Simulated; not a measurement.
**BH3Br (doublet): r2SCAN, PBE0, B3LYP over a scan of the distance B1–H4 along a hydrogen transfer, cc-pVDZ**

How well do these functionals follow the top wave-function level for BH3Br (doublet) over a scan of the distance B1–H4 along a hydrogen transfer?

Computed with an electronic-structure code, Gaussian basis. Level: cc-pVDZ, all electrons in the functionals.

Plan: r2SCAN, PBE0, B3LYP, at 1.110 Å; 1.194 Å; 1.310 Å; 1.426 Å; 1.542 Å; 1.658 Å; 1.775 Å; 1.891 Å; 2.007 Å.

8 further runs of the same task are left out: 1 for a known fault of the program, 5 that didn't finish, 2 set aside as unsound or not needed.

### 1 What is computed

The geometry derives from fragments relaxed apart (PBE0/def2-TZVP) and kept rigid, so it is no stationary point. A hydrogen atom is moved between rigid fragments. No spin-orbit coupling is included. The filled d shell of Br may be among the frozen orbitals whatever the setting's name suggests; the logs give the count.

5 atoms, charge 0, spin multiplicity 2.

Atoms are counted from 1 here; the program's logs count them from 0.

Bond lengths: B1–H2 1.193 Å, B1–H3 1.193 Å, B1–H4 1.193 Å. Angles: H2–B1–H3 120.0°, H2–B1–H4 120.0°, H3–B1–H4 120.0°.

Coordinates:

```xyz
5
charge 0, multiplicity 2
B    -3.0150    0.0000    0.0000
H    -3.6117    1.0336    0.0000
H    -3.6117   -1.0336    0.0000
H    -1.8215    0.0000    0.0000
Br    0.5220    0.0000    0.0000
```

No dispersion term is added. B3LYP takes the VWN-RPA correlation.

The geometry shown and the zero of energy belong to the point 1.194 Å. The yardstick, UCCSDT(Q), and other wave-function levels (R restricted, U unrestricted, valence and pair active spaces) come from earlier runs.

### 2 r2SCAN, 1.110 Å

File in.yaml:

```yaml
crystal:
  periodic: [false, false, false]
  atoms:
    - {symbol: B, position_ang: [-3.014080, 0.000000, 0.000000]}
    - {symbol: H, position_ang: [-3.610813, 1.033571, 0.000000]}
    - {symbol: H, position_ang: [-3.610814, -1.033571, 0.000000]}
    - {symbol: H, position_ang: [-1.904080, 0.000000, 0.000000]}
    - {symbol: Br, position_ang: [0.522920, 0.000000, 0.000000]}
basis:
  gaussian: {orbitals: cc-pVDZ}
magnetization: {spin_polarized: true, initial_magnetization: 1}
hamiltonian: {xc: {name: r2SCAN}}
output: {forces: true}
```

Started as:

```console
dft run in.yaml --threads 1 --pin off --events-out ev --progress --plain --max-ram 2393MiB
```

What it wrote, shortened:

```text
Functional definition: r2SCAN
  name "r2SCAN"
  cite "Furness, Kaplan, Ning, Perdew & Sun, J. Phys. Chem. Lett. 11, 8208 (2020) doi:10.1021/acs.jpclett.0c02405"
  cite "Furness, Kaplan, Ning, Perdew & Sun, J. Phys. Chem. Lett. 11, 9248 (2020) doi:10.1021/acs.jpclett.0c03077"
  parent r2scan
[...]
688 factors; their error is unknown
[...]
mean field -70766.98371784 eV, -2600.6386840463 hartree, gradient 9.2e-7 eV, S^2 0.752588; 9 other end points of the search recorded, 0 dependent functions left out
[...]
reference -70766.98372692 eV, -2600.6386843799 hartree; 22, 21 occupied and 34, 35 virtual orbitals, 688 factors
Total energy: -70766.98372692 eV, -2600.6386843799 hartree
Atom 0 at    -3.014080     0.000000     0.000000 Å, force    -3.080252     0.000000    -0.000000 eV/Å
Atom 1 at    -3.610813     1.033571     0.000000 Å, force    -0.047335     0.255366    -0.000000 eV/Å
Atom 2 at    -3.610814    -1.033571     0.000000 Å, force    -0.047335    -0.255366     0.000000 eV/Å
Atom 3 at    -1.904080     0.000000     0.000000 Å, force     3.261938    -0.000000    -0.000000 eV/Å
Atom 4 at     0.522920     0.000000     0.000000 Å, force    -0.087017     0.000000     0.000000 eV/Å
Dipole moment:    -0.204974     0.000000    -0.000000 e Å
```

It took 11 s on 1 thread of Intel Xeon 6975P-C, shared host.

From the report: ⟨S²⟩ of the determinant 0.753 (pure doublet: 0.75).

### 3 r2SCAN, 1.194 Å

File in.yaml:

```yaml
crystal:
  periodic: [false, false, false]
  atoms:
    - {symbol: B, position_ang: [-3.014978, 0.000000, 0.000000]}
    - {symbol: H, position_ang: [-3.611711, 1.033571, 0.000000]}
    - {symbol: H, position_ang: [-3.611711, -1.033571, 0.000000]}
    - {symbol: H, position_ang: [-1.821512, 0.000000, 0.000000]}
    - {symbol: Br, position_ang: [0.522022, 0.000000, 0.000000]}
basis:
  gaussian: {orbitals: cc-pVDZ}
magnetization: {spin_polarized: true, initial_magnetization: 1}
hamiltonian: {xc: {name: r2SCAN}}
```

Same command.

What it wrote, shortened:

```text
Functional definition: r2SCAN
  name "r2SCAN"
  cite "Furness, Kaplan, Ning, Perdew & Sun, J. Phys. Chem. Lett. 11, 8208 (2020) doi:10.1021/acs.jpclett.0c02405"
  cite "Furness, Kaplan, Ning, Perdew & Sun, J. Phys. Chem. Lett. 11, 9248 (2020) doi:10.1021/acs.jpclett.0c03077"
  parent r2scan
[...]
688 factors; their error is unknown
[...]
mean field -70767.14615432 eV, -2600.6446534768 hartree, gradient 7.9e-6 eV, S^2 0.752796; 9 other end points of the search recorded, 0 dependent functions left out
reference -70767.14616339 eV, -2600.6446538100 hartree; 22, 21 occupied and 34, 35 virtual orbitals, 688 factors
Total energy: -70767.14616339 eV, -2600.6446538100 hartree
```

Run time: 9 s. Hardware: 1 thread of Intel Xeon 6975P-C, shared host.

From the report: ⟨S²⟩ of the determinant 0.753 (pure doublet: 0.75).

### 4 r2SCAN, 1.310 Å

File in.yaml:

```yaml
crystal:
  periodic: [false, false, false]
  atoms:
    - {symbol: B, position_ang: [-3.016231, 0.000000, 0.000000]}
    - {symbol: H, position_ang: [-3.612964, 1.033571, 0.000000]}
    - {symbol: H, position_ang: [-3.612964, -1.033571, 0.000000]}
    - {symbol: H, position_ang: [-1.706231, 0.000000, 0.000000]}
    - {symbol: Br, position_ang: [0.520769, 0.000000, 0.000000]}
basis:
  gaussian: {orbitals: cc-pVDZ}
magnetization: {spin_polarized: true, initial_magnetization: 1}
hamiltonian: {xc: {name: r2SCAN}}
output: {forces: true}
```

Same command.

What it wrote:

```text
Functional definition: r2SCAN
  name "r2SCAN"
  cite "Furness, Kaplan, Ning, Perdew & Sun, J. Phys. Chem. Lett. 11, 8208 (2020) doi:10.1021/acs.jpclett.0c02405"
  cite "Furness, Kaplan, Ning, Perdew & Sun, J. Phys. Chem. Lett. 11, 9248 (2020) doi:10.1021/acs.jpclett.0c03077"
  parent r2scan
  parameter k0 = 0.174
  parameter k1 = 0.065
  parameter a1 = 4.9479
  exchange = r2scan_x(k0 = k0, k1 = k1, a1 = a1)
  correlation = r2scan_c
688 factors; their error is unknown
mean field evaluation 1: about -70766.4477 eV, gradient 8.5e0 eV
mean field evaluation 2: about -70766.2064 eV, gradient 9.6e0 eV
mean field evaluation 4: about -70767.1426 eV, gradient 4.4e-1 eV
mean field evaluation 8: about -70767.1162 eV, gradient 8.8e-2 eV
mean field evaluation 16: about -70767.1163 eV, gradient 2.8e-5 eV
mean field evaluation 32: about -70766.5240 eV, gradient 8.9e-4 eV
mean field -70767.11625134 eV, -2600.6435545624 hartree, gradient 1.9e-5 eV, S^2 0.753465; 8 other end points of the search recorded, 0 dependent functions left out
the calculation of the forces begins
reference -70767.11626039 eV, -2600.6435548951 hartree; 22, 21 occupied and 34, 35 virtual orbitals, 688 factors
Total energy: -70767.11626039 eV, -2600.6435548951 hartree
Atom 0 at    -3.016231     0.000000     0.000000 Å, force     1.112742    -0.000000     0.000000 eV/Å
Atom 1 at    -3.612964     1.033571     0.000000 Å, force     0.121113     0.324679     0.000000 eV/Å
Atom 2 at    -3.612964    -1.033571     0.000000 Å, force     0.121113    -0.324679     0.000000 eV/Å
Atom 3 at    -1.706231     0.000000     0.000000 Å, force    -1.083742     0.000000    -0.000000 eV/Å
Atom 4 at     0.520769     0.000000     0.000000 Å, force    -0.271225     0.000000     0.000000 eV/Å
Dipole moment:    -0.407270    -0.000000    -0.000000 e Å
```

Wall time 8 s (1 thread of Intel Xeon 6975P-C, shared host).

From the report: ⟨S²⟩ of the determinant 0.753 (pure doublet: 0.75).

From 1.194 Å: +2.9 kJ/mol.

### 5 r2SCAN, 1.426 Å

File in.yaml:

```yaml
crystal:
  periodic: [false, false, false]
  atoms:
    - {symbol: B, position_ang: [-3.017478, 0.000000, 0.000000]}
    - {symbol: H, position_ang: [-3.614211, 1.033571, 0.000000]}
    - {symbol: H, position_ang: [-3.614211, -1.033571, 0.000000]}
    - {symbol: H, position_ang: [-1.591478, 0.000000, 0.000000]}
    - {symbol: Br, position_ang: [0.519522, 0.000000, 0.000000]}
basis:
  gaussian: {orbitals: cc-pVDZ}
magnetization: {spin_polarized: true, initial_magnetization: 1}
hamiltonian: {xc: {name: r2SCAN}}
```

The command is unchanged.

What it wrote, shortened:

```text
Functional definition: r2SCAN
  name "r2SCAN"
  cite "Furness, Kaplan, Ning, Perdew & Sun, J. Phys. Chem. Lett. 11, 8208 (2020) doi:10.1021/acs.jpclett.0c02405"
  cite "Furness, Kaplan, Ning, Perdew & Sun, J. Phys. Chem. Lett. 11, 9248 (2020) doi:10.1021/acs.jpclett.0c03077"
  parent r2scan
[...]
688 factors; their error is unknown
[...]
mean field -70766.94047077 eV, -2600.6370947455 hartree, gradient 2.2e-5 eV, S^2 0.754928; 7 other end points of the search recorded, 0 dependent functions left out
reference -70766.94047982 eV, -2600.6370950783 hartree; 22, 21 occupied and 34, 35 virtual orbitals, 688 factors
Total energy: -70766.94047982 eV, -2600.6370950783 hartree
```

Wall time 6.5 s (1 thread of Intel Xeon 6975P-C, shared host).

From the report: ⟨S²⟩ of the determinant 0.755 (pure doublet: 0.75).

From 1.194 Å: +19.8 kJ/mol.

### 6 r2SCAN, 1.542 Å

File in.yaml:

```yaml
crystal:
  periodic: [false, false, false]
  atoms:
    - {symbol: B, position_ang: [-3.018725, 0.000000, 0.000000]}
    - {symbol: H, position_ang: [-3.615459, 1.033571, 0.000000]}
    - {symbol: H, position_ang: [-3.615459, -1.033571, 0.000000]}
    - {symbol: H, position_ang: [-1.476725, 0.000000, 0.000000]}
    - {symbol: Br, position_ang: [0.518275, 0.000000, 0.000000]}
basis:
  gaussian: {orbitals: cc-pVDZ}
magnetization: {spin_polarized: true, initial_magnetization: 1}
hamiltonian: {xc: {name: r2SCAN}}
output: {forces: true}
```

Same command.

What it wrote:

```text
Functional definition: r2SCAN
  name "r2SCAN"
  cite "Furness, Kaplan, Ning, Perdew & Sun, J. Phys. Chem. Lett. 11, 8208 (2020) doi:10.1021/acs.jpclett.0c02405"
  cite "Furness, Kaplan, Ning, Perdew & Sun, J. Phys. Chem. Lett. 11, 9248 (2020) doi:10.1021/acs.jpclett.0c03077"
  parent r2scan
  parameter k0 = 0.174
  parameter k1 = 0.065
  parameter a1 = 4.9479
  exchange = r2scan_x(k0 = k0, k1 = k1, a1 = a1)
  correlation = r2scan_c
688 factors; their error is unknown
mean field evaluation 1: about -70766.3003 eV, gradient 7.0e0 eV
mean field evaluation 2: about -70766.4247 eV, gradient 5.8e0 eV
mean field evaluation 4: about -70766.7620 eV, gradient 5.0e-1 eV
mean field evaluation 8: about -70766.7333 eV, gradient 1.2e-1 eV
mean field evaluation 16: about -70766.7334 eV, gradient 2.3e-5 eV
mean field evaluation 32: about -70765.7217 eV, gradient 1.1e0 eV
mean field -70766.73337247 eV, -2600.6294840234 hartree, gradient 2.5e-5 eV, S^2 0.757323; 8 other end points of the search recorded, 0 dependent functions left out
the calculation of the forces begins
reference -70766.73338154 eV, -2600.6294843569 hartree; 22, 21 occupied and 34, 35 virtual orbitals, 688 factors
Total energy: -70766.73338154 eV, -2600.6294843569 hartree
Atom 0 at    -3.018725     0.000000     0.000000 Å, force     1.843159    -0.000000     0.000000 eV/Å
Atom 1 at    -3.615459     1.033571     0.000000 Å, force     0.302478     0.403536    -0.000000 eV/Å
Atom 2 at    -3.615459    -1.033571     0.000000 Å, force     0.302478    -0.403536    -0.000000 eV/Å
Atom 3 at    -1.476725     0.000000     0.000000 Å, force    -1.662226    -0.000000     0.000000 eV/Å
Atom 4 at     0.518275     0.000000     0.000000 Å, force    -0.785889    -0.000000    -0.000000 eV/Å
Dipole moment:    -0.636269     0.000000     0.000000 e Å
```

Run time: 7 s. Hardware: 1 thread of Intel Xeon 6975P-C, shared host.

From the report: ⟨S²⟩ of the determinant 0.757 (pure doublet: 0.75).

From 1.194 Å: +39.8 kJ/mol.

### 7 r2SCAN, 1.658 Å

File in.yaml:

```yaml
crystal:
  periodic: [false, false, false]
  atoms:
    - {symbol: B, position_ang: [-3.019973, 0.000000, 0.000000]}
    - {symbol: H, position_ang: [-3.616706, 1.033571, 0.000000]}
    - {symbol: H, position_ang: [-3.616706, -1.033571, 0.000000]}
    - {symbol: H, position_ang: [-1.361973, 0.000000, 0.000000]}
    - {symbol: Br, position_ang: [0.517027, 0.000000, 0.000000]}
basis:
  gaussian: {orbitals: cc-pVDZ}
magnetization: {spin_polarized: true, initial_magnetization: 1}
hamiltonian: {xc: {name: r2SCAN}}
```

Launched as before.

What it wrote, shortened:

```text
Functional definition: r2SCAN
  name "r2SCAN"
  cite "Furness, Kaplan, Ning, Perdew & Sun, J. Phys. Chem. Lett. 11, 8208 (2020) doi:10.1021/acs.jpclett.0c02405"
  cite "Furness, Kaplan, Ning, Perdew & Sun, J. Phys. Chem. Lett. 11, 9248 (2020) doi:10.1021/acs.jpclett.0c03077"
  parent r2scan
[...]
688 factors; their error is unknown
[...]
mean field -70766.57950066 eV, -2600.6238293390 hartree, gradient 2.3e-5 eV, S^2 0.759615; 6 other end points of the search recorded, 0 dependent functions left out
reference -70766.57950978 eV, -2600.6238296739 hartree; 22, 21 occupied and 34, 35 virtual orbitals, 688 factors
Total energy: -70766.57950978 eV, -2600.6238296739 hartree
```

Wall time 6.5 s (1 thread of Intel Xeon 6975P-C, shared host).

From the report: ⟨S²⟩ of the determinant 0.760 (pure doublet: 0.75).

From 1.194 Å: +54.7 kJ/mol.

### 8 r2SCAN, 1.775 Å

File in.yaml:

```yaml
crystal:
  periodic: [false, false, false]
  atoms:
    - {symbol: B, position_ang: [-3.021231, 0.000000, 0.000000]}
    - {symbol: H, position_ang: [-3.617964, 1.033571, 0.000000]}
    - {symbol: H, position_ang: [-3.617964, -1.033571, 0.000000]}
    - {symbol: H, position_ang: [-1.246231, 0.000000, 0.000000]}
    - {symbol: Br, position_ang: [0.515769, 0.000000, 0.000000]}
basis:
  gaussian: {orbitals: cc-pVDZ}
magnetization: {spin_polarized: true, initial_magnetization: 1}
hamiltonian: {xc: {name: r2SCAN}}
```

The command is unchanged.

What it wrote, shortened:

```text
Functional definition: r2SCAN
  name "r2SCAN"
  cite "Furness, Kaplan, Ning, Perdew & Sun, J. Phys. Chem. Lett. 11, 8208 (2020) doi:10.1021/acs.jpclett.0c02405"
  cite "Furness, Kaplan, Ning, Perdew & Sun, J. Phys. Chem. Lett. 11, 9248 (2020) doi:10.1021/acs.jpclett.0c03077"
  parent r2scan
[...]
688 factors; their error is unknown
[...]
mean field -70766.53370586 eV, -2600.6221464110 hartree, gradient 1.7e-5 eV, S^2 0.759512; 6 other end points of the search recorded, 0 dependent functions left out
reference -70766.53371503 eV, -2600.6221467478 hartree; 22, 21 occupied and 34, 35 virtual orbitals, 688 factors
Total energy: -70766.53371503 eV, -2600.6221467478 hartree
```

Run time: 5.5 s. Hardware: 1 thread of Intel Xeon 6975P-C, shared host.

From the report: ⟨S²⟩ of the determinant 0.760 (pure doublet: 0.75).

From 1.194 Å: +59.1 kJ/mol.

### 9 r2SCAN, 1.891 Å

File in.yaml:

```yaml
crystal:
  periodic: [false, false, false]
  atoms:
    - {symbol: B, position_ang: [-3.022478, 0.000000, 0.000000]}
    - {symbol: H, position_ang: [-3.619211, 1.033571, 0.000000]}
    - {symbol: H, position_ang: [-3.619211, -1.033571, 0.000000]}
    - {symbol: H, position_ang: [-1.131478, 0.000000, 0.000000]}
    - {symbol: Br, position_ang: [0.514522, 0.000000, 0.000000]}
basis:
  gaussian: {orbitals: cc-pVDZ}
magnetization: {spin_polarized: true, initial_magnetization: 1}
hamiltonian: {xc: {name: r2SCAN}}
```

The command is unchanged.

What it wrote, shortened:

```text
Functional definition: r2SCAN
  name "r2SCAN"
  cite "Furness, Kaplan, Ning, Perdew & Sun, J. Phys. Chem. Lett. 11, 8208 (2020) doi:10.1021/acs.jpclett.0c02405"
  cite "Furness, Kaplan, Ning, Perdew & Sun, J. Phys. Chem. Lett. 11, 9248 (2020) doi:10.1021/acs.jpclett.0c03077"
  parent r2scan
[...]
688 factors; their error is unknown
[...]
mean field -70766.58706562 eV, -2600.6241073461 hartree, gradient 1.6e-5 eV, S^2 0.756911; 0 other end points of the search recorded, 0 dependent functions left out
reference -70766.58707484 eV, -2600.6241076848 hartree; 22, 21 occupied and 34, 35 virtual orbitals, 688 factors
Total energy: -70766.58707484 eV, -2600.6241076848 hartree
```

Run time: 1.8 s. Hardware: 1 thread of Intel Xeon 6975P-C, shared host.

From the report: ⟨S²⟩ of the determinant 0.757 (pure doublet: 0.75).

From 1.194 Å: +53.9 kJ/mol.

### 10 r2SCAN, 2.007 Å

File in.yaml:

```yaml
crystal:
  periodic: [false, false, false]
  atoms:
    - {symbol: B, position_ang: [-3.023725, 0.000000, 0.000000]}
    - {symbol: H, position_ang: [-3.620459, 1.033571, 0.000000]}
    - {symbol: H, position_ang: [-3.620459, -1.033571, 0.000000]}
    - {symbol: H, position_ang: [-1.016725, 0.000000, 0.000000]}
    - {symbol: Br, position_ang: [0.513275, 0.000000, 0.000000]}
basis:
  gaussian: {orbitals: cc-pVDZ}
magnetization: {spin_polarized: true, initial_magnetization: 1}
hamiltonian: {xc: {name: r2SCAN}}
output: {forces: true}
```

Same command.

What it wrote:

```text
Functional definition: r2SCAN
  name "r2SCAN"
  cite "Furness, Kaplan, Ning, Perdew & Sun, J. Phys. Chem. Lett. 11, 8208 (2020) doi:10.1021/acs.jpclett.0c02405"
  cite "Furness, Kaplan, Ning, Perdew & Sun, J. Phys. Chem. Lett. 11, 9248 (2020) doi:10.1021/acs.jpclett.0c03077"
  parent r2scan
  parameter k0 = 0.174
  parameter k1 = 0.065
  parameter a1 = 4.9479
  exchange = r2scan_x(k0 = k0, k1 = k1, a1 = a1)
  correlation = r2scan_c
688 factors; their error is unknown
mean field evaluation 1: about -70766.2496 eV, gradient 7.1e0 eV
mean field evaluation 2: about -70766.6065 eV, gradient 3.4e0 eV
mean field evaluation 4: about -70766.6863 eV, gradient 2.8e-1 eV
mean field evaluation 8: about -70766.6566 eV, gradient 7.7e-2 eV
mean field evaluation 16: about -70766.6567 eV, gradient 4.8e-5 eV
mean field -70766.65666737 eV, -2600.6266651631 hartree, gradient 4.8e-5 eV, S^2 0.754551; 0 other end points of the search recorded, 0 dependent functions left out
the calculation of the forces begins
reference -70766.65667663 eV, -2600.6266655036 hartree; 22, 21 occupied and 34, 35 virtual orbitals, 688 factors
Total energy: -70766.65667663 eV, -2600.6266655036 hartree
Atom 0 at    -3.023725     0.000000     0.000000 Å, force    -0.190489    -0.000000     0.000000 eV/Å
Atom 1 at    -3.620459     1.033571     0.000000 Å, force     0.293502     0.466840    -0.000000 eV/Å
Atom 2 at    -3.620459    -1.033571     0.000000 Å, force     0.293502    -0.466840     0.000000 eV/Å
Atom 3 at    -1.016725     0.000000     0.000000 Å, force     0.322259     0.000000     0.000000 eV/Å
Atom 4 at     0.513275     0.000000     0.000000 Å, force    -0.718774    -0.000000    -0.000000 eV/Å
Dipole moment:    -0.585118     0.000000     0.000000 e Å
```

It took 1.8 s on 1 thread of Intel Xeon 6975P-C, shared host.

From the report: ⟨S²⟩ of the determinant 0.755 (pure doublet: 0.75).

From 1.194 Å: +47.2 kJ/mol.

### 11 PBE0, 1.110 Å

File in.yaml:

```yaml
crystal:
  periodic: [false, false, false]
  atoms:
    - {symbol: B, position_ang: [-3.014080, 0.000000, 0.000000]}
    - {symbol: H, position_ang: [-3.610813, 1.033571, 0.000000]}
    - {symbol: H, position_ang: [-3.610814, -1.033571, 0.000000]}
    - {symbol: H, position_ang: [-1.904080, 0.000000, 0.000000]}
    - {symbol: Br, position_ang: [0.522920, 0.000000, 0.000000]}
basis:
  gaussian: {orbitals: cc-pVDZ}
magnetization: {spin_polarized: true, initial_magnetization: 1}
hamiltonian: {xc: {name: PBE0}}
output: {forces: true, orbitals: {seedname: orbitals}}
```

Same command.

What it wrote:

```text
Functional definition: PBE0
  name "PBE0"
  cite "Adamo & Barone, J. Chem. Phys. 110, 6158 (1999) doi:10.1063/1.478522"
  cite "Perdew, Burke & Ernzerhof, Phys. Rev. Lett. 77, 3865 (1996) doi:10.1103/PhysRevLett.77.3865"
  parent pbe
  parameter a = 0.25
  parameter kappa = 0.804
  parameter beta = 0.06672455060314922
  exchange = (1 - a)*pbe_x(kappa = kappa, mu = beta*pi^2/3) + a*exact_x
  correlation = pbe_c(beta = beta)
574 factors; integrals over basis functions are off by at most 1.1e-3 eV
mean field evaluation 1: about -70758.2424 eV, gradient 7.8e0 eV
mean field evaluation 2: about -70758.5722 eV, gradient 4.8e0 eV
mean field evaluation 4: about -70758.7568 eV, gradient 7.1e-1 eV
mean field evaluation 8: about -70758.7772 eV, gradient 9.0e-3 eV
mean field evaluation 16: about -70758.7772 eV, gradient 2.9e-5 eV
mean field evaluation 32: about -70758.7772 eV, gradient 6.9e-6 eV
mean field -70758.77720546 eV, -2600.3371002790 hartree, gradient 6.9e-6 eV, S^2 0.752100; 2 other end points of the search recorded, 0 dependent functions left out
the calculation of the forces begins
reference -70758.77722672 eV, -2600.3371010600 hartree; 22, 21 occupied and 34, 35 virtual orbitals, 574 factors
Total energy: -70758.77722672 eV, -2600.3371010600 hartree
Atom 0 at    -3.014080     0.000000     0.000000 Å, force    -3.012152     0.000000     0.000000 eV/Å
Atom 1 at    -3.610813     1.033571     0.000000 Å, force    -0.087520     0.267487    -0.000000 eV/Å
Atom 2 at    -3.610814    -1.033571     0.000000 Å, force    -0.087521    -0.267487     0.000000 eV/Å
Atom 3 at    -1.904080     0.000000     0.000000 Å, force     3.219382    -0.000000    -0.000000 eV/Å
Atom 4 at     0.522920     0.000000     0.000000 Å, force    -0.032188     0.000000    -0.000000 eV/Å
Dipole moment:    -0.151401     0.000000    -0.000000 e Å
```

Run time: 2.2 s. Hardware: 1 thread of Intel Xeon 6975P-C, shared host.

From the report: ⟨S²⟩ of the determinant 0.752 (pure doublet: 0.75).

### 12 PBE0, 1.194 Å

File in.yaml:

```yaml
crystal:
  periodic: [false, false, false]
  atoms:
    - {symbol: B, position_ang: [-3.014978, 0.000000, 0.000000]}
    - {symbol: H, position_ang: [-3.611711, 1.033571, 0.000000]}
    - {symbol: H, position_ang: [-3.611711, -1.033571, 0.000000]}
    - {symbol: H, position_ang: [-1.821512, 0.000000, 0.000000]}
    - {symbol: Br, position_ang: [0.522022, 0.000000, 0.000000]}
basis:
  gaussian: {orbitals: cc-pVDZ}
magnetization: {spin_polarized: true, initial_magnetization: 1}
hamiltonian: {xc: {name: PBE0}}
output: {orbitals: {seedname: orbitals}}
```

Launched as before.

What it wrote, shortened:

```text
Functional definition: PBE0
  name "PBE0"
  cite "Adamo & Barone, J. Chem. Phys. 110, 6158 (1999) doi:10.1063/1.478522"
  cite "Perdew, Burke & Ernzerhof, Phys. Rev. Lett. 77, 3865 (1996) doi:10.1103/PhysRevLett.77.3865"
  parent pbe
[...]
574 factors; integrals over basis functions are off by at most 1.2e-3 eV
[...]
mean field -70758.93502494 eV, -2600.3429000376 hartree, gradient 1.2e-5 eV, S^2 0.752335; 2 other end points of the search recorded, 0 dependent functions left out
reference -70758.93504613 eV, -2600.3429008166 hartree; 22, 21 occupied and 34, 35 virtual orbitals, 574 factors
Total energy: -70758.93504613 eV, -2600.3429008166 hartree
```

It took 1.9 s on 1 thread of Intel Xeon 6975P-C, shared host.

From the report: ⟨S²⟩ of the determinant 0.752 (pure doublet: 0.75).

(Continued in part 2 of 3.)
